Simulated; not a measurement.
**InP: a normal mode against strain**

Aim: map the energy of InP (P6_3mc, No. 186; 4 atoms in the cell) over two coordinates, and find its wells, ridges and stiffness.

Program: an electronic-structure code. Level of theory: DFT PBE, scalar-relativistic, plane waves, PAW. These are calculated values, not measurements.

2 further runs of the same task are left out: 2 set aside as unsound or not needed.

## Step 1: The system as given

Symmetry: P6_3mc, No. 186, hexagonal system. The conventional cell has a = 4.207 Å, b = 4.207 Å, c = 6.902 Å, α = 90.00°, β = 90.00°, γ = 120.00°. In (site symmetry 3m) is surrounded by 4 P at 2.58 to 2.59 Å. P (site symmetry 3m) has 4 In at 2.58 to 2.59 Å as nearest neighbours.

Coordinates:

```
In P
1.0
     4.20747    0.00000    0.00000
    -2.10374    3.64378    0.00000
     0.00000    0.00000    6.90212
In P
2 2
Direct
  0.66667 0.33333 0.50010
  0.33333 0.66667 0.00010
  0.66667 0.33333 0.87490
  0.33333 0.66667 0.37490
```

It goes back to an entry of the Materials Project, which need not be the stable form.

It is the result of an earlier relaxation at this level (volume 26.45 Å³/atom; gap on the mesh: 0.50 eV).

## Step 2: Plan of the scan

The energy is mapped over a normal mode and a strain (zone-centre modes of the cell shown) (x along [1 0 0], y along [1 2 0], z along [0 0 1] of the conventional cell).

- amplitude of mode 4 (52 cm⁻¹), largest displacement in the unstrained cell: 5 values from −0.209 to 0.209 Å
- equal normal strain along x, y and z: 5 values from −2.50 to 2.50 %

Nothing else is relaxed (the pattern is fixed in fractional coordinates). Energies count from the relaxed high-symmetry cell. Points are written as (first, second).

The modes come from a phonon run on the reference cell, made beforehand.

The patterns, per unit of each coordinate (Å):

```tsv
atom	x1	y1	z1
In1	1.000	0.000	0.000
In2	-1.000	0.000	0.000
P3	-0.879	0.000	0.000
P4	0.879	0.000	0.000
```

Of the runs on the grid, 8 are shown in the steps below; the others differ only in the two coordinates.

## Step 3: Point (0.000 Å, −2.50 %)

The input, input.yaml:

```yaml
crystal:
  lattice:
    - [4.1022863006, 0.0, 0.0]
    - [-2.0511431503, 3.5526841499, 0.0]
    - [0.0, 0.0, 6.7295630792]
  atoms:
    - { symbol: In, position: [0.6666666667, 0.3333333333, 0.5001000122] }
    - { symbol: In, position: [0.3333333333, 0.6666666667, 0.0001000122] }
    - { symbol: P, position: [0.6666666667, 0.3333333333, 0.8749009878] }
    - { symbol: P, position: [0.3333333333, 0.6666666667, 0.3749009878] }
basis:
  ecutwfc: 420
kpoints:
  mp_grid: { grid: [9, 9, 6] }
hamiltonian:
  xc: pbe
  pseudopotentials: { kind: paw }
scf:
  occupations: { method: gaussian, width: 0.05 }
output:
  forces: true
  stress: true
  eigenvalues: true
```

Started as:

```bash
$ dft run input.yaml --threads 1 --pin off --max-ram 2048MiB --backend cpu --events-out ev --progress --plain --runs-dir out
```

What it wrote (excerpt; [...] marks lines left out):

```text
Warning: RAYON_NUM_THREADS=1 ignored (pool sized by the plan → 1); use --threads N
[...]
Pseudopotentials: kind: paw
Pseudopotential: In, paw, valence charge 13, recommended cutoff 420 eV (normal), In.paw
Pseudopotential: P, paw, valence charge 5, recommended cutoff 420 eV (normal), P.paw
Functional definition: PBE
[...]
Crystal: 4 atoms, lattice volume = 98.078 Å³
Basis set: ecut = 420 eV, 1919 PW (Γ), exchange–correlation on 60×60×90 points (8 copies of the dense FFT grid, shifted against one another)
Bands: 22, of which v1, the nominal top of the filled ones, is band 18 counted from 1 (17 counted from 0)
Symmetry: 12 space group operations
Space group: P63mc (ITA 186), of the structure as read, at distance tolerance 4.6e-5 Å
k-points: 48 of 486 (time reversal used)
[...]
SCF iter   1: F=—  HF=-12707.880146 eV  |F-HF|=—  |Δ(HF+E_count)|=         —  Δρ=1.82e-3  dr2=6.74e-3  ethr=1.77e-3  ⟨swp⟩=7.4  Hψ=5912  notcnv=0
[...]
SCF iter   6: F=-12707.874158 eV  HF=-12707.874158 eV  |F-HF|=7.03e-8  |Δ(HF+E_count)|=   8.67e-7  Δρ=4.17e-6  dr2=2.21e-8  ethr=2.78e-10  ⟨swp⟩=8.2  Hψ=5566  notcnv=0
[...]
SCF converged after 6 iterations
Free energy (F): -12707.874158 eV
[...]
E sigma→0 (E₀):  -12707.874158 eV
Fermi energy:    7.841427 eV
[...]
--- Forces (eV/Å), atoms counted from 1 ---
  atom   1  In     0.00000000     0.00000000     0.01855107
  atom   2  In     0.00000000    -0.00000000     0.01855107
  atom   3  P      0.00000000     0.00000000    -0.01854458
  atom   4  P      0.00000000    -0.00000000    -0.01854458
[...]
--- Stress (GPa, compression-positive) ---
        5.346975       0.000000       0.000000
        0.000000       5.346975       0.000000
        0.000000      -0.000000       5.395652
  P = ⅓ Tr σ = 5.3632 GPa (53.632 kbar)
--- Band table (eV; the first three rows and the last of 48) ---
  k-point 0: bands = ["-7.0453", "-6.9096", "-6.9027", "-6.9027", "-6.8781", "-6.8781", "-6.7626", "-6.7626", "-6.7249", "-6.7249", "-4.3765", "-2.5541", "1.4580", "6.2991", "6.2991", "7.2695", "7.3747", "7.3747", "8.3063", "8.6700", "11.3262", "11.3262"]
[...]
```

Run time: 17 s. Hardware: 1 thread of Arm Neoverse N1, shared host; peak memory 0.35 GiB.

That is 120 meV from the zero.

## Step 4: Grid point (0.000 Å, 2.50 %)

input.yaml: that of step 3 with these lines changed.

```diff
@@ -2,5 +2,5 @@
   lattice:
-    - [4.1022863006, 0.0, 0.0]
-    - [-2.0511431503, 3.5526841499, 0.0]
-    - [0.0, 0.0, 6.7295630792]
+    - [4.312659957, 0.0, 0.0]
+    - [-2.1563299785, 3.7348730807, 0.0]
+    - [0.0, 0.0, 7.0746688782]
   atoms:
```

Started as:

```bash
$ dft run input.yaml --threads 1 --pin off --max-ram 2048MiB --backend cpu --events-out ev --progress --plain --runs-dir out
```

What it wrote (excerpt; [...] marks lines left out):

```text
[...]
SCF converged after 6 iterations
Free energy (F): -12707.893551 eV
[...]
E sigma→0 (E₀):  -12707.893519 eV
Entropy (-TS):   -0.000064 eV (-0.016 meV/atom)
Fermi energy:    5.622317 eV
[...]
--- Forces (eV/Å), atoms counted from 1 ---
  atom   1  In    -0.00000000    -0.00000000    -0.01464316
  atom   2  In     0.00000000     0.00000000    -0.01464316
  atom   3  P     -0.00000000    -0.00000000     0.01464344
  atom   4  P      0.00000000     0.00000000     0.01464344
[...]
--- Stress (GPa, compression-positive) ---
       -3.694641       0.000000      -0.000000
        0.000000      -3.694641       0.000000
       -0.000000       0.000000      -3.672919
  P = ⅓ Tr σ = -3.6874 GPa (-36.874 kbar)
--- Band table (eV; the first three rows and the last of 48) ---
  k-point 0: bands = ["-8.5402", "-8.4680", "-8.4641", "-8.4641", "-8.4494", "-8.4494", "-8.3798", "-8.3798", "-8.3579", "-8.3579", "-5.2182", "-3.8621", "0.3962", "4.7049", "4.7049", "5.4722", "5.5672", "5.5672", "5.6639", "6.5514", "9.5083", "9.5083"]
[...]
```

Run time: 18 s. Hardware: 1 thread of Arm Neoverse N1, shared host; peak memory 0.36 GiB.

Energy on the map's scale: 101 meV.

## Step 5: Point (−0.104 Å, 0.00 %)

The input, input.yaml:

```yaml
crystal:
  lattice:
    - [4.2074731288, 0.0, 0.0]
    - [-2.1037365644, 3.6437786153, 0.0]
    - [0.0, 0.0, 6.9021159787]
  atoms:
    - { symbol: In, position: [0.6418299067, 0.3333333333, 0.5001000122] }
    - { symbol: In, position: [0.3581700933, 0.6666666667, 0.0001000122] }
    - { symbol: P, position: [0.6884873277, 0.3333333333, 0.8749009878] }
    - { symbol: P, position: [0.3115126723, 0.6666666667, 0.3749009878] }
basis:
  ecutwfc: 420
kpoints:
  mp_grid: { grid: [9, 9, 6] }
hamiltonian:
  xc: pbe
  pseudopotentials: { kind: paw }
scf:
  occupations: { method: gaussian, width: 0.05 }
output:
  forces: true
  stress: true
  eigenvalues: true
  write_density: true
  write_potential: true
  elf: true
  volumetric_format: npy
```

Started as:

```bash
$ dft run input.yaml --threads 1 --pin off --max-ram 2048MiB --backend cpu --events-out ev --progress --plain --runs-dir out
```

What it wrote (excerpt; [...] marks lines left out):

```text
Warning: RAYON_NUM_THREADS=1 ignored (pool sized by the plan → 1); use --threads N
[...]
[... 4 set-up lines as earlier in the session ...]
[...]
Crystal: 4 atoms, lattice volume = 105.817 Å³
Basis set: ecut = 420 eV, 2057 PW (Γ), exchange–correlation on 60×60×96 points (8 copies of the dense FFT grid, shifted against one another)
Bands: 22, of which v1, the nominal top of the filled ones, is band 18 counted from 1 (17 counted from 0)
Symmetry: 2 space group operations
Space group: P21 (ITA 4), of the structure as read, at distance tolerance 4.7e-5 Å
k-points: 164 of 486 (time reversal used)
[...]
SCF iter   1: F=—  HF=-12707.985558 eV  |F-HF|=—  |Δ(HF+E_count)|=         —  Δρ=1.83e-3  dr2=7.56e-3  ethr=1.77e-3  ⟨swp⟩=7.1  Hψ=19345  notcnv=0
[...]
SCF iter   6: F=-12707.979188 eV  HF=-12707.979188 eV  |F-HF|=9.11e-8  |Δ(HF+E_count)|=   1.23e-6  Δρ=4.24e-6  dr2=2.78e-8  ethr=2.78e-10  ⟨swp⟩=12.7  Hψ=29647  notcnv=0
[...]
SCF converged after 6 iterations
Free energy (F): -12707.979188 eV
[...]
E sigma→0 (E₀):  -12707.979188 eV
Fermi energy:    6.687915 eV
[...]
--- Forces (eV/Å), atoms counted from 1 ---
  atom   1  In     0.12133859    -0.00744886     0.03151360
  atom   2  In    -0.12133859     0.00744886     0.03151360
  atom   3  P     -0.03060362    -0.00144219    -0.03151555
  atom   4  P      0.03060362     0.00144219    -0.03151555
[...]
--- Stress (GPa, compression-positive) ---
       -0.071325       0.139906       0.000000
        0.139906       0.003183       0.000000
        0.000000       0.000000      -0.198789
  P = ⅓ Tr σ = -0.0890 GPa (-0.890 kbar)
--- Band table (eV; the first three rows and the last of 164) ---
[... band rows left out ...]
[...]
```

It took 83 s on 1 thread of Arm Neoverse N1, shared host; peak memory 0.54 GiB.

Density in a lattice plane of the grid's cell (edges 4.21 and 6.90 Å, at 0.333 of the third edge), which holds In and P.

Ten even steps from '0' (0.02 e/Å³) to '9' (11.94 e/Å³):
```
00000000000000
00000000000000
00000000000000
00000000000000
00000000000000
00000000000000
00000000000000
00000000111000
00000001464100
00000002796200
00000001464100
00000000111000
00000000000000
00000000000000
00000000000000
00000000000000
00000000000000
00000000000000
00000000000000
00000000000000
```
Columns run along the first of these edges and rows up along the second, over one cell in 14 and 20 even steps from the bottom left corner. Atoms in the plane (fractional): In at (0.64, 0.50), P at (0.69, 0.87).

ELF in the same plane.

Ten even steps from '0' (0.00) to '9' (0.88):
```
63223589854798
74223689500399
74213688400289
63112578866888
41001368999986
20000245677764
10001122222332
11111222222222
22333222000222
45554221000122
57776322000223
77776422222224
67776532222235
56665422222224
34543211000012
12332100000000
11221100000000
12222222333221
22222246676654
42222468888887
```
Columns run along the first of these edges and rows up along the second, over one cell in 14 and 20 even steps from the bottom left corner. Atoms in the plane (fractional): In at (0.64, 0.50), P at (0.69, 0.87).

Both are smooth fields of the valence electrons: close to the nuclei they are not physical.

Maxima of ELF outside the ion cores: 0.90 on the P–In line, 0.8 Å from P; 0.90 in the shell around P, 0.7 Å from P.

Energy on the map's scale: 15 meV.

## Step 6: Point (−0.104 Å, 2.50 %)

input.yaml: that of step 5 with these lines changed.

```diff
@@ -2,5 +2,5 @@
   lattice:
-    - [4.2074731288, 0.0, 0.0]
-    - [-2.1037365644, 3.6437786153, 0.0]
-    - [0.0, 0.0, 6.9021159787]
+    - [4.312659957, 0.0, 0.0]
+    - [-2.1563299785, 3.7348730807, 0.0]
+    - [0.0, 0.0, 7.0746688782]
   atoms:
@@ -23,5 +23 @@
   eigenvalues: true
-  write_density: true
-  write_potential: true
-  elf: true
-  volumetric_format: npy
```

Started as:

```bash
$ dft run input.yaml --threads 1 --pin off --max-ram 2048MiB --backend cpu --events-out ev --progress --plain --runs-dir out
```

What it wrote (excerpt; [...] marks lines left out):

```text
[...]
SCF converged after 7 iterations
Free energy (F): -12707.874977 eV
[...]
E sigma→0 (E₀):  -12707.874937 eV
Entropy (-TS):   -0.000080 eV (-0.020 meV/atom)
Fermi energy:    5.636350 eV
[...]
--- Forces (eV/Å), atoms counted from 1 ---
  atom   1  In     0.11746390    -0.00674922     0.00889676
  atom   2  In    -0.11746390     0.00674922     0.00889676
  atom   3  P     -0.06510457    -0.00142989    -0.00888489
  atom   4  P      0.06510457     0.00142989    -0.00888489
[...]
--- Stress (GPa, compression-positive) ---
       -3.747117       0.205140       0.000000
        0.205140      -3.672817      -0.000000
        0.000000      -0.000000      -3.795229
  P = ⅓ Tr σ = -3.7384 GPa (-37.384 kbar)
--- Band table (eV; the first three rows and the last of 164) ---
  k-point 0: bands = ["-8.5379", "-8.4714", "-8.4652", "-8.4648", "-8.4523", "-8.4460", "-8.3858", "-8.3765", "-8.3634", "-8.3565", "-5.2124", "-3.8650", "0.4126", "4.6856", "4.7255", "5.4840", "5.5075", "5.6047", "5.6675", "6.5597", "9.3793", "9.6500"]
[...]
```

It took 66 s on 1 thread of Arm Neoverse N1, shared host; peak memory 0.56 GiB.

On the map this point reads 120 meV.

(Part 1 of 2 ends here.)
